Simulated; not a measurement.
# A bilayer of two ZrS₂ sheets: two sheets slid over each other, part 3 of 4

A grid of calculations on a bilayer of two ZrS₂ sheets (6 atoms in the cell), to see where the energy is lowest and how it rises around there.

DFT PBE+D3(BJ), scalar-relativistic, plane waves, PAW. Earlier steps stand in the parts before.

### Step 6. Point (2/6, 4/6) of the map's two axes

The input, input.yaml:

```yaml
crystal:
  lattice:
    - [3.6488385572, 0.0, 0.0]
    - [-1.8244192786, 3.1599868848, 0.0]
    - [0.0, 0.0, 23.3343004398]
  atoms:
    - { symbol: S, position: [0.6666666667, 0.3333333333, 0.1928491498] }
    - { symbol: Zr, position: [0.0, 0.0, 0.2553586883] }
    - { symbol: S, position: [0.3333333333, 0.6666666667, 0.3176586287] }
    - { symbol: S, position: [0.6666666667, 1.3333333333, 0.4509051285] }
    - { symbol: Zr, position: [0.0, 1.0, 0.5132065795] }
    - { symbol: S, position: [0.3333333333, 1.6666666667, 0.5757155456] }
basis:
  ecutwfc: 420
kpoints:
  mp_grid: { grid: [9, 9, 1] }
hamiltonian:
  xc: pbe
  pseudopotentials: { kind: paw, paw: { folder: soft_1 } }
  dispersion: d3bj
scf:
  occupations: { method: gaussian, width: 0.05 }
output:
  forces: true
  eigenvalues: true
relax:
  adjacent_minimum: "off"
  f_tol: 0.003
  max_steps: 20
  constraints: [{ site: 0 }, { sites: [1, 2, 3, 4, 5], fix: xy }]
efield:
  axis: 3
  dipole_correction: true
  ramp_width: 0.04
```

Launch:

```sh
dft run input.yaml --threads 1 --pin off --max-ram 3072MiB --backend cpu --events-out ev --progress --plain --runs-dir out
```

What it wrote:

```text
Warning: RAYON_NUM_THREADS=1 ignored (pool sized by the plan → 1); use --threads N
[... 9 set-up lines as earlier in the session ...]
Crystal: 6 atoms, lattice volume = 269.051 Å³
Basis set: ecut = 420 eV, 5189 PW (Γ), exchange–correlation on 50×50×320 points (8 copies of the dense FFT grid, shifted against one another)
Bands: 30, of which v1, the nominal top of the filled ones, is band 24 counted from 1 (23 counted from 0)
[... 1 set-up line as earlier in the session ...]
k-points: 12 of 81 (time reversal used)
[... 8 set-up lines as earlier in the session ...]
SCF iter   1: F=—  HF=-11988.689735 eV  |F-HF|=—  |Δ(HF+E_count)|=         —  Δρ=3.62e-2  dr2=5.61e0  ethr=3.10e-3  p=-0.000 e·Å  D=-1.90e-9 V/Å  ΔV_dip=0.00 eV  dr2_dipole=1.51e-7  V_vac-E_F(+/−)=7.17/7.17 eV  ⟨swp⟩=8.6  Hψ=1961  notcnv=0
efield: sawtooth ramp at fractional position 0.8643 (placed from the atoms, in the widest stretch of the axis that holds none; the zero of the levels goes with the place), width 0.0400; the density the first Hamiltonian is built on has a dipole p = -0.000 e·Å; the dipole correction subtracts the counter field D = -1.90e-9 V/Å, which shifts the + side's vacuum level by +0.00 eV against the − side's; the planar-averaged density in the ramp window peaks in size at 4.4e-8 e/Å³
preconditioner: auto → Resta (q_TF=auto, 2.047 Å⁻¹)  ε∞=3.6  [insulator: Δε(μ)=1.957 eV  Ē_g=8.011 eV  σ=0.050 eV  W_gap=1.00  n_scr=32 (ndim 8)  ℏωp=12.8 eV  f_vac=0.469  D(μ)=0.00/eV (n_scr^D=0)  ε∞_Penn≈3.6  vacuum switching on, ρ_ref=4.7e-3 e/Å³]
SCF iter   2: F=—  HF=-11987.160929 eV  |F-HF|=—  |Δ(HF+E_count)|=    1.53e0  Δρ=1.40e-2  dr2=7.34e-1  ethr=3.10e-3  p=0.000 e·Å  D=6.74e-5 V/Å  ΔV_dip=-0.00 eV  dr2_dipole=1.64e-8  V_vac-E_F(+/−)=6.73/6.73 eV  ⟨swp⟩=3.8  Hψ=875  notcnv=0  defer=24
SCF iter   3: F=—  HF=-11987.059440 eV  |F-HF|=—  |Δ(HF+E_count)|=   1.01e-1  Δρ=6.84e-3  dr2=1.13e-1  ethr=1.53e-3  p=0.000 e·Å  D=3.55e-5 V/Å  ΔV_dip=-0.00 eV  dr2_dipole=2.94e-9  V_vac-E_F(+/−)=6.27/6.27 eV  ⟨swp⟩=2.0  Hψ=522  notcnv=0  defer=24
SCF iter   4: F=—  HF=-11987.059245 eV  |F-HF|=—  |Δ(HF+E_count)|=   1.94e-4  Δρ=2.05e-3  dr2=1.30e-2  ethr=2.36e-4  p=0.000 e·Å  D=1.37e-5 V/Å  ΔV_dip=-0.00 eV  dr2_dipole=5.08e-10  V_vac-E_F(+/−)=6.06/6.06 eV  ⟨swp⟩=2.0  Hψ=551  notcnv=0  defer=24
SCF iter   5: F=—  HF=-11987.062010 eV  |F-HF|=—  |Δ(HF+E_count)|=   2.76e-3  Δρ=6.00e-4  dr2=5.63e-3  ethr=2.70e-5  p=0.000 e·Å  D=5.89e-6 V/Å  ΔV_dip=-0.00 eV  dr2_dipole=6.19e-10  V_vac-E_F(+/−)=5.89/5.89 eV  ⟨swp⟩=2.0  Hψ=485  notcnv=0  defer=24
SCF iter   6: F=—  HF=-11987.061544 eV  |F-HF|=—  |Δ(HF+E_count)|=   4.66e-4  Δρ=2.86e-4  dr2=4.37e-4  ethr=1.17e-5  p=0.000 e·Å  D=7.77e-6 V/Å  ΔV_dip=-0.00 eV  dr2_dipole=1.95e-13  V_vac-E_F(+/−)=5.91/5.91 eV  ⟨swp⟩=2.0  Hψ=454  notcnv=0  defer=24
SCF iter   7: F=—  HF=-11987.061647 eV  |F-HF|=—  |Δ(HF+E_count)|=   1.03e-4  Δρ=8.59e-5  dr2=5.21e-5  ethr=9.11e-7  p=0.000 e·Å  D=7.16e-6 V/Å  ΔV_dip=-0.00 eV  dr2_dipole=5.00e-10  V_vac-E_F(+/−)=5.88/5.88 eV  ⟨swp⟩=2.0  Hψ=524  notcnv=0  defer=24
SCF iter   8: F=—  HF=-11987.061764 eV  |F-HF|=—  |Δ(HF+E_count)|=   1.17e-4  Δρ=2.37e-5  dr2=4.63e-6  ethr=1.08e-7  p=-0.000 e·Å  D=-1.87e-7 V/Å  ΔV_dip=0.00 eV  dr2_dipole=2.93e-9  V_vac-E_F(+/−)=5.87/5.87 eV  ⟨swp⟩=2.0  Hψ=461  notcnv=0  defer=24
SCF iter   9: F=—  HF=-11987.061764 eV  |F-HF|=—  |Δ(HF+E_count)|=   3.58e-7  Δρ=5.13e-6  dr2=2.49e-7  ethr=9.64e-9  p=0.000 e·Å  D=2.37e-5 V/Å  ΔV_dip=-0.00 eV  dr2_dipole=3.21e-8  V_vac-E_F(+/−)=5.87/5.87 eV  ⟨swp⟩=2.0  Hψ=496  notcnv=0  defer=24
SCF iter  10: F=-11987.061764 eV  HF=-11987.061764 eV  |F-HF|=5.26e-8  |Δ(HF+E_count)|=   3.08e-8  Δρ=2.25e-6  dr2=5.12e-8  ethr=4.69e-10  p=-0.000 e·Å  D=-5.76e-6 V/Å  ΔV_dip=0.00 eV  dr2_dipole=1.28e-8  V_vac-E_F(+/−)=5.87/5.87 eV  ⟨swp⟩=15.0  Hψ=1885  notcnv=0
SCF 1 converged in 10 iterations: F = -11987.061764 eV  dr2 = 5.12e-8
relax step   1: F+E_penalty+E_count = -11987.06176355 eV  Δ(F+E_penalty+E_count) = +0.000e0 eV  max|allowed force component| = 9.316e-2 eV/Å  Δτ_max = 0.0000 Å  (10 SCF iters, dr2 threshold 2.25e-7 eV, accepted)
[... 2 set-up lines as earlier in the session ...]
iter 1 solved again at ethr=3.88e-4 eV; its pass at ethr=3.10e-3 eV (dr2=1.86e-1 eV) is discarded
SCF iter   1: F=—  HF=-11987.093894 eV  |F-HF|=—  |Δ(HF+E_count)|=         —  Δρ=7.70e-3  dr2=1.89e-1  ethr=3.88e-4  p=-0.000 e·Å  D=-5.72e-6 V/Å  ΔV_dip=0.00 eV  dr2_dipole=1.12e-2  V_vac-E_F(+/−)=5.86/5.86 eV  ⟨swp⟩=1.8  Hψ=1707  notcnv=0  defer=23
efield: sawtooth ramp at fractional position 0.8643 (handed on by an earlier solve), width 0.0400; the density the first Hamiltonian is built on has a dipole p = -0.000 e·Å; the dipole correction subtracts the counter field D = -5.72e-6 V/Å, which shifts the + side's vacuum level by +0.00 eV against the − side's; the planar-averaged density in the ramp window peaks in size at 1.4e-7 e/Å³
preconditioner: auto → Resta (q_TF=auto, 2.047 Å⁻¹)  ε∞=4.1  [insulator: Δε(μ)=1.045 eV  Ē_g=7.224 eV  σ=0.050 eV  W_gap=1.00  n_scr=32 (ndim 8)  ℏωp=12.8 eV  f_vac=0.489  D(μ)=0.00/eV (n_scr^D=0)  ε∞_Penn≈4.1  vacuum switching on, ρ_ref=3.8e-3 e/Å³]
SCF iter   2: F=—  HF=-11987.076889 eV  |F-HF|=—  |Δ(HF+E_count)|=   1.70e-2  Δρ=3.69e-3  dr2=4.80e-2  ethr=3.88e-4  p=0.022 e·Å  D=1.46e-2 V/Å  ΔV_dip=-0.34 eV  dr2_dipole=6.89e-3  V_vac-E_F(+/−)=5.60/5.94 eV  ⟨swp⟩=3.0  Hψ=564  notcnv=0  defer=23
SCF iter   3: F=—  HF=-11987.073871 eV  |F-HF|=—  |Δ(HF+E_count)|=   3.02e-3  Δρ=2.33e-3  dr2=1.51e-2  ethr=1.00e-4  p=0.002 e·Å  D=1.61e-3 V/Å  ΔV_dip=-0.04 eV  dr2_dipole=9.44e-4  V_vac-E_F(+/−)=5.84/5.87 eV  ⟨swp⟩=2.1  Hψ=542  notcnv=0  defer=24
SCF iter   4: F=—  HF=-11987.073628 eV  |F-HF|=—  |Δ(HF+E_count)|=   2.42e-4  Δρ=3.37e-4  dr2=3.17e-4  ethr=3.14e-5  p=0.004 e·Å  D=2.37e-3 V/Å  ΔV_dip=-0.06 eV  dr2_dipole=6.02e-5  V_vac-E_F(+/−)=5.84/5.89 eV  ⟨swp⟩=2.7  Hψ=636  notcnv=0  defer=24
SCF iter   5: F=—  HF=-11987.073781 eV  |F-HF|=—  |Δ(HF+E_count)|=   1.52e-4  Δρ=1.57e-4  dr2=1.52e-4  ethr=6.60e-7  p=0.001 e·Å  D=9.43e-4 V/Å  ΔV_dip=-0.02 eV  dr2_dipole=2.19e-5  V_vac-E_F(+/−)=5.86/5.88 eV  ⟨swp⟩=2.4  Hψ=563  notcnv=0  defer=24
SCF iter   6: F=—  HF=-11987.073778 eV  |F-HF|=—  |Δ(HF+E_count)|=   2.89e-6  Δρ=4.22e-5  dr2=1.25e-5  ethr=3.16e-7  p=0.002 e·Å  D=1.25e-3 V/Å  ΔV_dip=-0.03 eV  dr2_dipole=1.72e-6  V_vac-E_F(+/−)=5.86/5.89 eV  ⟨swp⟩=2.0  Hψ=471  notcnv=0  defer=24
SCF iter   7: F=—  HF=-11987.073777 eV  |F-HF|=—  |Δ(HF+E_count)|=   1.07e-6  Δρ=1.79e-5  dr2=1.91e-6  ethr=2.60e-8  p=0.002 e·Å  D=1.04e-3 V/Å  ΔV_dip=-0.02 eV  dr2_dipole=1.38e-9  V_vac-E_F(+/−)=5.86/5.89 eV  ⟨swp⟩=2.2  Hψ=496  notcnv=0  defer=24
SCF iter   8: F=-11987.073776 eV  HF=-11987.073777 eV  |F-HF|=1.01e-7  |Δ(HF+E_count)|=   1.04e-7  Δρ=6.47e-6  dr2=2.38e-7  ethr=1.13e-9  p=0.001 e·Å  D=9.73e-4 V/Å  ΔV_dip=-0.02 eV  dr2_dipole=5.85e-9  V_vac-E_F(+/−)=5.87/5.89 eV  ⟨swp⟩=13.7  Hψ=1911  notcnv=0
SCF 2 converged in 8 iterations: F = -11987.073776 eV  dr2 = 2.38e-7
relax step   2: F+E_penalty+E_count = -11987.07377648 eV  Δ(F+E_penalty+E_count) = -1.201e-2 eV  max|allowed force component| = 1.530e-1 eV/Å  Δτ_max = 0.1948 Å  (8 SCF iters, dr2 threshold 5.42e-7 eV, accepted)
SCF iter   1: F=—  HF=-11987.086030 eV  |F-HF|=—  |Δ(HF+E_count)|=         —  Δρ=4.24e-3  dr2=5.25e-2  ethr=1.16e-3  p=0.001 e·Å  D=9.73e-4 V/Å  ΔV_dip=-0.02 eV  dr2_dipole=3.46e-3  V_vac-E_F(+/−)=5.86/5.89 eV  ⟨swp⟩=5.0  Hψ=998  notcnv=0  defer=24
efield: sawtooth ramp at fractional position 0.8643 (handed on by an earlier solve), width 0.0400; the density the first Hamiltonian is built on has a dipole p = 0.001 e·Å; the dipole correction subtracts the counter field D = 9.73e-4 V/Å, which shifts the + side's vacuum level by -0.02 eV against the − side's; the planar-averaged density in the ramp window peaks in size at 1.0e-7 e/Å³
preconditioner: auto → Resta (q_TF=auto, 2.047 Å⁻¹)  ε∞=4.1  [insulator: Δε(μ)=1.050 eV  Ē_g=7.225 eV  σ=0.050 eV  W_gap=1.00  n_scr=32 (ndim 8)  ℏωp=12.8 eV  f_vac=0.492  D(μ)=0.00/eV (n_scr^D=0)  ε∞_Penn≈4.1  vacuum switching on, ρ_ref=3.8e-3 e/Å³]
SCF iter   2: F=—  HF=-11987.079192 eV  |F-HF|=—  |Δ(HF+E_count)|=   6.84e-3  Δρ=2.05e-3  dr2=1.24e-2  ethr=1.09e-4  p=0.013 e·Å  D=8.98e-3 V/Å  ΔV_dip=-0.21 eV  dr2_dipole=2.13e-3  V_vac-E_F(+/−)=5.72/5.93 eV  ⟨swp⟩=2.6  Hψ=647  notcnv=0  defer=23
SCF iter   3: F=—  HF=-11987.078289 eV  |F-HF|=—  |Δ(HF+E_count)|=   9.03e-4  Δρ=1.22e-3  dr2=3.44e-3  ethr=2.59e-5  p=0.002 e·Å  D=1.58e-3 V/Å  ΔV_dip=-0.04 eV  dr2_dipole=1.48e-4  V_vac-E_F(+/−)=5.84/5.87 eV  ⟨swp⟩=2.4  Hψ=465  notcnv=0  defer=23
SCF iter   4: F=—  HF=-11987.078397 eV  |F-HF|=—  |Δ(HF+E_count)|=   1.08e-4  Δρ=2.06e-4  dr2=1.42e-4  ethr=7.18e-6  p=0.002 e·Å  D=1.23e-3 V/Å  ΔV_dip=-0.03 eV  dr2_dipole=9.24e-6  V_vac-E_F(+/−)=5.85/5.88 eV  ⟨swp⟩=2.6  Hψ=616  notcnv=0  defer=23
SCF iter   5: F=—  HF=-11987.078501 eV  |F-HF|=—  |Δ(HF+E_count)|=   1.05e-4  Δρ=9.09e-5  dr2=4.73e-5  ethr=2.96e-7  p=0.001 e·Å  D=5.42e-4 V/Å  ΔV_dip=-0.01 eV  dr2_dipole=3.75e-6  V_vac-E_F(+/−)=5.86/5.87 eV  ⟨swp⟩=2.1  Hψ=542  notcnv=0  defer=23
SCF iter   6: F=—  HF=-11987.078501 eV  |F-HF|=—  |Δ(HF+E_count)|=   5.06e-7  Δρ=4.50e-5  dr2=1.16e-5  ethr=9.85e-8  p=0.001 e·Å  D=5.74e-4 V/Å  ΔV_dip=-0.01 eV  dr2_dipole=4.00e-7  V_vac-E_F(+/−)=5.86/5.87 eV  ⟨swp⟩=2.0  Hψ=479  notcnv=0  defer=23
iter 7 did not close the SCF: its close was put off until two iterations running show no level that it waits for move by more than its bar (scf_convergence_deferred on its scf_iter line)
SCF iter   7: F=-11987.078499 eV  HF=-11987.078500 eV  |F-HF|=5.28e-7  |Δ(HF+E_count)|=   1.29e-6  Δρ=1.70e-5  dr2=1.02e-6  ethr=3.05e-9  p=0.001 e·Å  D=4.63e-4 V/Å  ΔV_dip=-0.01 eV  dr2_dipole=1.69e-8  V_vac-E_F(+/−)=5.86/5.87 eV  ⟨swp⟩=13.2  Hψ=2073  notcnv=0
iter 8 did not close the SCF: its close was put off until two iterations running show no level that it waits for move by more than its bar (scf_convergence_deferred on its scf_iter line)
SCF iter   8: F=-11987.078499 eV  HF=-11987.078500 eV  |F-HF|=6.29e-8  |Δ(HF+E_count)|=   1.53e-7  Δρ=5.57e-6  dr2=1.56e-7  ethr=2.12e-9  p=0.001 e·Å  D=4.24e-4 V/Å  ΔV_dip=-0.01 eV  dr2_dipole=2.06e-10  V_vac-E_F(+/−)=5.86/5.87 eV  ⟨swp⟩=3.2  Hψ=1500  notcnv=0
SCF iter   9: F=-11987.078499 eV  HF=-11987.078500 eV  |F-HF|=6.09e-9  |Δ(HF+E_count)|=   6.75e-9  Δρ=1.43e-6  dr2=1.29e-8  ethr=3.25e-10  p=0.001 e·Å  D=3.93e-4 V/Å  ΔV_dip=-0.01 eV  dr2_dipole=1.50e-10  V_vac-E_F(+/−)=5.86/5.87 eV  ⟨swp⟩=2.6  Hψ=1228  notcnv=0
SCF 3 converged in 9 iterations: F = -11987.078499 eV  dr2 = 1.29e-8
relax step   3: F+E_penalty+E_count = -11987.07849950 eV  Δ(F+E_penalty+E_count) = -4.723e-3 eV  max|allowed force component| = 3.974e-2 eV/Å  Δτ_max = 0.1061 Å  (9 SCF iters, dr2 threshold 1.46e-6 eV, accepted)
[... 10 lines left out ...]
relax step   4: F+E_penalty+E_count = -11987.07869092 eV  Δ(F+E_penalty+E_count) = -1.914e-4 eV  max|allowed force component| = 1.533e-2 eV/Å  Δτ_max = 0.0137 Å  (7 SCF iters, dr2 threshold 1.07e-7 eV, accepted)
[... 10 lines left out ...]
relax step   5: F+E_penalty+E_count = -11987.07872888 eV  Δ(F+E_penalty+E_count) = -3.795e-5 eV  max|allowed force component| = 9.875e-4 eV/Å  Δτ_max = 0.0059 Å  (7 SCF iters, accepted)
SCF iter   1: F=—  HF=-11987.078632 eV  |F-HF|=—  |Δ(HF+E_count)|=         —  Δρ=1.28e-4  dr2=4.85e-5  ethr=1.06e-6  p=0.000 e·Å  D=2.02e-5 V/Å  ΔV_dip=-0.00 eV  dr2_dipole=3.39e-6  V_vac-E_F(+/−)=5.86/5.86 eV  ⟨swp⟩=2.2  Hψ=737  notcnv=0
efield: sawtooth ramp at fractional position 0.8643 (handed on by an earlier solve), width 0.0400; the density the first Hamiltonian is built on has a dipole p = 0.000 e·Å; the dipole correction subtracts the counter field D = 2.02e-5 V/Å, which shifts the + side's vacuum level by -0.00 eV against the − side's; the planar-averaged density in the ramp window peaks in size at 7.7e-8 e/Å³
SCF iter   2: F=—  HF=-11987.078687 eV  |F-HF|=—  |Δ(HF+E_count)|=   5.49e-5  Δρ=6.22e-5  dr2=1.21e-5  ethr=1.01e-7  p=0.000 e·Å  D=2.73e-4 V/Å  ΔV_dip=-0.01 eV  dr2_dipole=2.26e-6  V_vac-E_F(+/−)=5.86/5.87 eV  ⟨swp⟩=2.1  Hψ=590  notcnv=0
SCF iter   3: F=—  HF=-11987.078685 eV  |F-HF|=—  |Δ(HF+E_count)|=   1.66e-6  Δρ=3.81e-5  dr2=3.91e-6  ethr=2.52e-8  p=0.000 e·Å  D=2.49e-5 V/Å  ΔV_dip=-0.00 eV  dr2_dipole=2.73e-7  V_vac-E_F(+/−)=5.86/5.86 eV  ⟨swp⟩=2.1  Hψ=459  notcnv=0
SCF iter   4: F=—  HF=-11987.078731 eV  |F-HF|=—  |Δ(HF+E_count)|=   4.54e-5  Δρ=5.97e-6  dr2=9.63e-8  ethr=8.15e-9  p=0.000 e·Å  D=2.43e-5 V/Å  ΔV_dip=-0.00 eV  dr2_dipole=1.09e-8  V_vac-E_F(+/−)=5.86/5.86 eV  ⟨swp⟩=2.2  Hψ=565  notcnv=0
SCF iter   5: F=—  HF=-11987.078731 eV  |F-HF|=—  |Δ(HF+E_count)|=  6.93e-10  Δρ=2.66e-6  dr2=4.68e-8  ethr=2.01e-10  p=0.000 e·Å  D=2.57e-6 V/Å  ΔV_dip=-0.00 eV  dr2_dipole=4.77e-9  V_vac-E_F(+/−)=5.86/5.86 eV  ⟨swp⟩=2.2  Hψ=576  notcnv=0
SCF iter   6: F=-11987.078731 eV  HF=-11987.078731 eV  |F-HF|=4.28e-9  |Δ(HF+E_count)|=   1.00e-9  Δρ=8.76e-7  dr2=4.48e-9  ethr=1.87e-11  p=0.000 e·Å  D=5.68e-6 V/Å  ΔV_dip=-0.00 eV  dr2_dipole=8.06e-10  V_vac-E_F(+/−)=5.86/5.86 eV  ⟨swp⟩=8.2  Hψ=1816  notcnv=0
SCF 6 converged in 6 iterations: F = -11987.078731 eV  dr2 = 4.48e-9
relax step   6: F+E_penalty+E_count = -11987.07873093 eV  Δ(F+E_penalty+E_count) = -2.057e-6 eV  max|allowed force component| = 2.552e-4 eV/Å  Δτ_max = 0.0031 Å  (6 SCF iters, accepted)
SCF converged after 6 iterations
Free energy (F): -11987.078731 eV
Harris-Foulkes:  -11987.078731 eV  (|F-HF|=4.28e-9)
Internal energy: -11987.078731 eV  (E = F + TS)
E sigma→0 (E₀):  -11987.078731 eV
Fermi energy:    0.896809 eV
Dipole field:    D = -0.000027 V/Å  (p = -0.000041 e·Å, saw-weighted, corrected)
Work function:   Φ+ = 5.8642 eV   Φ− = 5.8636 eV
Levels:          The Fermi level and band energies are counted from a zero that moves with the ramp; work functions are not
--- Per-component energies (eV) ---
  E_band       = -646.997601
  E_kinetic    = 1054.276043
  E_local      = -22970.777109  (includes V_loc(G=0)·N_el)
  E_nonlocal   = 283.225276
  E_hartree    = 10955.239662
  E_xc         = -666.714974
  E_vxc        = -698.343357  (∫ρ·V_xc dr)
  E_paw        = -8360.764861  (= ΣΔE_a)
  E_vpaw       = -225.857951  (= ΣTr[D̂ρ^β])
  E_aug_tail   = -0.000048  (compensation charges beyond the density's cutoff)
  E_efield     = 0.000000  (sawtooth field / dipole correction)
  E_vefield    = -0.000185  (∫n·V_field dr)
  E_ewald      = 7720.240015
  E_disp       = -1.802734  (pairwise vdW)
  E_smearing   = -0.000000  (= −TS)
  E_closure    = -0.000000  (closes the sum)
  Σ components = -11987.078731   (vs F -11987.078731, Δ=0.00e0)
--- Forces (eV/Å), atoms counted from 1 ---
  atom   1  S      0.00000000     0.00000000    -0.00030333
  atom   2  Zr     0.00000000    -0.00000000    -0.00006940
  atom   3  S      0.00000000    -0.00000000     0.00025522
  atom   4  S      0.00000000     0.00000000    -0.00007423
  atom   5  Zr     0.00000000     0.00000000     0.00010296
  atom   6  S      0.00000000    -0.00000000     0.00008552
  max |Σ_I F_I| component: 3.25e-6 eV/Å
--- Band table (eV; the first three rows and the last of 12) ---
  k-point 0: bands = ["-48.4995", "-48.4994", "-26.5668", "-26.5663", "-26.4084", "-26.4084", "-26.4084", "-26.4084", "-12.2371", "-12.0416", "-11.0889", "-10.8349", "-3.8114", "-3.1448", "-2.3064", "-2.3064", "-2.2766", "-2.2766", "-0.9591", "0.0548", "0.2700", "0.2700", "0.3672", "0.3672", "2.0121", "2.0121", "2.0371", "2.0371", "2.8622", "3.0794"]
  k-point 1: bands = ["-48.4971", "-48.4971", "-26.5596", "-26.5592", "-26.4416", "-26.4415", "-26.4155", "-26.4155", "-12.1102", "-11.9163", "-11.0957", "-10.8620", "-3.6622", "-3.0337", "-2.5961", "-2.4313", "-2.2387", "-2.1981", "-0.6125", "-0.5117", "-0.3585", "-0.0645", "0.0532", "0.1892", "2.0757", "2.1109", "2.4168", "2.4389", "3.0166", "3.2928"]
  k-point 2: bands = ["-48.4911", "-48.4910", "-26.5426", "-26.5423", "-26.5230", "-26.5230", "-26.4334", "-26.4333", "-11.7803", "-11.5950", "-11.1032", "-10.9233", "-3.3812", "-2.8933", "-2.8539", "-2.4864", "-2.1092", "-2.0413", "-1.7664", "-1.5984", "-0.5219", "-0.3871", "-0.2558", "0.1077", "1.8869", "1.9142", "3.0553", "3.0832", "3.3835", "3.6387"]
  k-point 11: bands = ["-48.4765", "-48.4765", "-26.5982", "-26.5981", "-26.5977", "-26.5977", "-26.4971", "-26.4969", "-10.9801", "-10.9801", "-10.9094", "-10.9094", "-3.0709", "-3.0709", "-2.9409", "-2.8885", "-2.8885", "-2.6759", "-1.5719", "-1.5719", "-1.4310", "-1.4088", "-1.4088", "-1.0753", "2.7457", "2.8115", "3.4089", "3.4089", "3.6021", "3.6022"]
--- Relaxed structure (6 steps of the walk, 6 accepted, 0 SCFs on fresh bases) ---
  F+E_penalty+E_count = -11987.07873093 eV   max|allowed force component| = 2.552e-4 eV/Å
  atoms:
    - { symbol: S, position: [0.6666666666666667, 0.33333333333333337, 0.19284914980000004] }
    - { symbol: Zr, position: [0.0, 0.0, 0.25533550930871385] }
    - { symbol: S, position: [0.33333333333333337, 0.6666666666666669, 0.3176959059478866] }
    - { symbol: S, position: [0.6666666666666667, 1.3333333333333335, 0.43877761557280504] }
    - { symbol: Zr, position: [-1.1102230246251565e-16, 1.0, 0.5011385904174147] }
    - { symbol: S, position: [0.33333333333333315, 1.6666666666666667, 0.5636259013483659] }
```

It took 60 s on 1 thread of Arm Neoverse V1, shared host; peak memory 0.43 GiB.

Relaxation path:

```csv
step,energy from step 1 (eV/cell),largest force component (eV/Å)
1,0.0000,0.0932
2,-0.0120,0.1530
3,-0.0167,0.0397
4,-0.0169,0.0153
5,-0.0170,0.0010
6,-0.0170,0.0003
```

Step 1 is the start.

This gives gap on the mesh 1.06 eV; ionisation potential 6.39 eV; electron affinity 5.33 eV.

### Step 7. Point (4/6, 2/6) of the map's two axes

input.yaml: that of step 6 with these lines changed.

```diff
@@ -9,5 +9,5 @@
     - { symbol: S, position: [0.3333333333, 0.6666666667, 0.3176586287] }
-    - { symbol: S, position: [0.6666666667, 1.3333333333, 0.4509051285] }
-    - { symbol: Zr, position: [0.0, 1.0, 0.5132065795] }
-    - { symbol: S, position: [0.3333333333, 1.6666666667, 0.5757155456] }
+    - { symbol: S, position: [1.0, 1.0, 0.4509051285] }
+    - { symbol: Zr, position: [0.3333333333, 0.6666666667, 0.5132065795] }
+    - { symbol: S, position: [0.6666666667, 1.3333333333, 0.5757155456] }
 basis:
```

Launch:

```sh
dft run input.yaml --threads 1 --pin off --max-ram 3072MiB --backend cpu --events-out ev --progress --plain --runs-dir out
```

What it wrote (excerpt; [...] marks lines left out):

```text
Warning: RAYON_NUM_THREADS=1 ignored (pool sized by the plan → 1); use --threads N
[...]
[... 4 set-up lines as earlier in the session ...]
[...]
Crystal: 6 atoms, lattice volume = 269.051 Å³
[...]
  atoms:
    - { symbol: S, position: [0.6666666666666669, 0.33333333333333326, 0.19284914980000004] }
    - { symbol: Zr, position: [0.0, 0.0, 0.25534104406848224] }
    - { symbol: S, position: [0.33333333333333337, 0.6666666666666667, 0.3176518150980263] }
    - { symbol: S, position: [1.0, 1.0, 0.4453054512188578] }
    - { symbol: Zr, position: [0.33333333333333337, 0.6666666666666667, 0.507619342150995] }
    - { symbol: S, position: [0.6666666666666667, 1.3333333333333335, 0.570102116740829] }
```

Wall time 62 s (1 thread of Arm Neoverse V1, shared host); peak memory 0.43 GiB.

Step by step:

| step | energy from step 1 (eV/cell) | largest force component (eV/Å) |
| --- | --- | --- |
| 1 | 0.0000 | 0.0462 |
| 2 | -0.0015 | 0.1242 |
| 3 | -0.0035 | 0.0057 |
| 4 | -0.0035 | 0.0057 |
| 5 | -0.0036 | 0.0064 |
| 6 | -0.0036 | 0.0016 |
| 7 | -0.0036 | 0.0016 |

Step 1 is the start.

From the log: gap on the mesh 0.97 eV; ionisation potential 6.39 eV; electron affinity 5.42 eV.

(Part 3 of 4 ends here.)
